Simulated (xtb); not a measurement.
# C3H7Br (SMILES CC(C)Br) at GFN2-xTB

Aim: the harmonic vibrations of C3H7Br. 

The results are computed with xtb 6.7.1 later snapshot.

**The experiment to reproduce.**

From NIST CCCBDB, for the gas: dipole moment 2.21 D; mean polarisability 64.78 bohr³.

How close the calculation comes is told below.

**1. The structure to begin with**

C3H7Br: 11 atoms, total charge 0, spin state singlet. As SMILES, `CC(C)Br`. The shape was relaxed beforehand at GFN2-xTB.

Bond lengths: C1–C2 1.516 Å, C2–C3 1.516 Å, C2–Br4 1.983 Å, C1–H5 1.088 Å, C1–H6 1.089 Å, C1–H7 1.089 Å, C2–H8 1.092 Å, C3–H9 1.089 Å, C3–H10 1.089 Å, C3–H11 1.088 Å. Some angles: C1–C2–C3 112.9°, C1–C2–Br4 108.9°, C3–C2–Br4 108.9°, C1–C2–H8 110.8°, C3–C2–H8 110.8°, Br4–C2–H8 104.2°, C2–C1–H5 111.0°, C2–C1–H6 110.6°, C2–C1–H7 109.5°, C2–C3–H9 109.5°.

**2. The harmonic vibrations at GFN2-xTB**

Input file detailed.inp:

```
$chrg 0
$spin 0
$end
```

Input file start.xyz:

```xyz
11

C     -0.46642     0.97237    -0.71836
C      0.00956    -0.42294    -0.36714
C      0.63937    -0.50213     1.00904
Br    -1.53527    -1.66386    -0.43745
H     -0.93639     0.98884    -1.69962
H     -1.18721     1.32725     0.01612
H      0.38278     1.65430    -0.72921
H      0.69364    -0.80271    -1.12922
H      1.51809     0.14044     1.04433
H     -0.06356    -0.17110     1.77145
H      0.94544    -1.52044     1.24005
```

Launch:

```console
$ xtb --ptb --raman --hess --input detailed.inp -- start.xyz > run.log
```

What it wrote:

```text
* xtb version 6.7.1
[...]
          :  # basis functions                  29          :
[...]
          :  # electrons                        26          :
[...]
          :  Hamiltonian                  GFN2-xTB          :
[...]
          :  net charge                          0          :
          :  unpaired electrons                  0          :
[...]
   *** convergence criteria satisfied after 11 iterations ***
[...]
         ::                     SUMMARY                     ::
         :::::::::::::::::::::::::::::::::::::::::::::::::::::
         :: total energy             -14.079527129363 Eh    ::
         :: gradient norm              0.000039231194 Eh/a0 ::
         :: HOMO-LUMO gap              4.969107711774 eV    ::
         ::.................................................::
         :: SCC energy               -14.231791178624 Eh    ::
         :: -> isotropic ES            0.007942343293 Eh    ::
         :: -> anisotropic ES          0.002148900666 Eh    ::
         :: -> anisotropic XC          0.004119682813 Eh    ::
         :: -> dispersion             -0.005820734249 Eh    ::
         :: repulsion energy           0.152264049261 Eh    ::
         :: add. restraining           0.000000000000 Eh    ::
         :: total charge              -0.000000000000 e     ::
         :::::::::::::::::::::::::::::::::::::::::::::::::::::
[...]
        13        2.0000           -0.3999913             -10.8843 (HOMO)
        14                         -0.2173788              -5.9152 (LUMO)
[...]
     #   Z          covCN         q      C6AA      α(0)
     1   6          3.824    -0.103    22.452     6.743
     2   6          3.787     0.071    19.404     6.274
     3   6          3.824    -0.103    22.452     6.743
     4  35          1.054    -0.212   190.937    22.280
     5   1          0.925     0.052     2.291     2.367
     6   1          0.925     0.054     2.273     2.358
     7   1          0.925     0.044     2.400     2.423
     8   1          0.926     0.047     2.352     2.398
     9   1          0.925     0.044     2.400     2.423
    10   1          0.925     0.054     2.274     2.358
    11   1          0.925     0.052     2.291     2.367
[...]
molecular dipole:
                 x           y           z       tot (Debye)
 q only:        0.675       0.658       0.130
   full:        1.193       1.048       0.132       4.050
molecular quadrupole (traceless):
[...]
 projected vibrational frequencies (cm⁻¹)
eigval :       -0.00    -0.00    -0.00     0.00     0.00     0.00
eigval :      219.13   240.49   276.60   278.39   402.85   526.51
eigval :      926.17   951.07   977.98  1072.86  1150.55  1162.00
eigval :     1236.40  1299.94  1409.15  1419.84  1480.36  1484.56
eigval :     1488.98  1495.73  2955.78  3017.47  3022.14  3029.90
eigval :     3034.91  3038.48  3039.47
 reduced masses (amu)
    1:      2.87    2:     10.56    3:      5.18    4:      7.32    5:      9.83    6:      4.07
[...]
         ::                  THERMODYNAMIC                  ::
         :::::::::::::::::::::::::::::::::::::::::::::::::::::
         :: total free energy         -14.016392070956 Eh   ::
         ::.................................................::
         :: total energy              -14.079527129499 Eh   ::
         :: zero point energy           0.092579513259 Eh   ::
         :: G(RRHO) w/o ZPVE           -0.029444454716 Eh   ::
         :: G(RRHO) contrib.            0.063135058543 Eh   ::
         :::::::::::::::::::::::::::::::::::::::::::::::::::::
[...]
          | TOTAL ENERGY              -14.079527129499 Eh   |
          | TOTAL ENTHALPY            -13.980468050957 Eh   |
          | TOTAL FREE ENERGY         -14.016392070956 Eh   |
          | GRADIENT NORM               0.000038438614 Eh/α |
[...]
```

Standard error:

```text
normal termination of xtb
```

Run time: 2.4 s. Hardware: 1 thread of Arm Neoverse V1, shared host.

**3. Results**

At GFN2-xTB:

| quantity | value |
| --- | --- |
| total energy | -14.07953 Eh |
| dipole moment | 4.05 D |
| HOMO energy | -10.88 eV |
| LUMO energy | -5.92 eV |
| HOMO–LUMO gap | 4.97 eV |
| dispersion energy | -15.28 kJ/mol |
| mean polarisability (D4 model) | 58.7 bohr³ |
| lowest harmonic wavenumber | 219 cm⁻¹ |
| highest harmonic wavenumber | 3039 cm⁻¹ |
| zero-point energy | 243.1 kJ/mol |

In words: All 27 modes are real, so the shape is a minimum at this level. Mulliken charges run from -0.21 on Br4 to +0.07 on C2. The measured dipole moment is 2.21 D (NIST CCCBDB); the computed value is 1.84 D (83 %) too high. The measured mean polarisability is 64.8 bohr³ (NIST CCCBDB); the computed value is 6.0 bohr³ (9 %) too low.
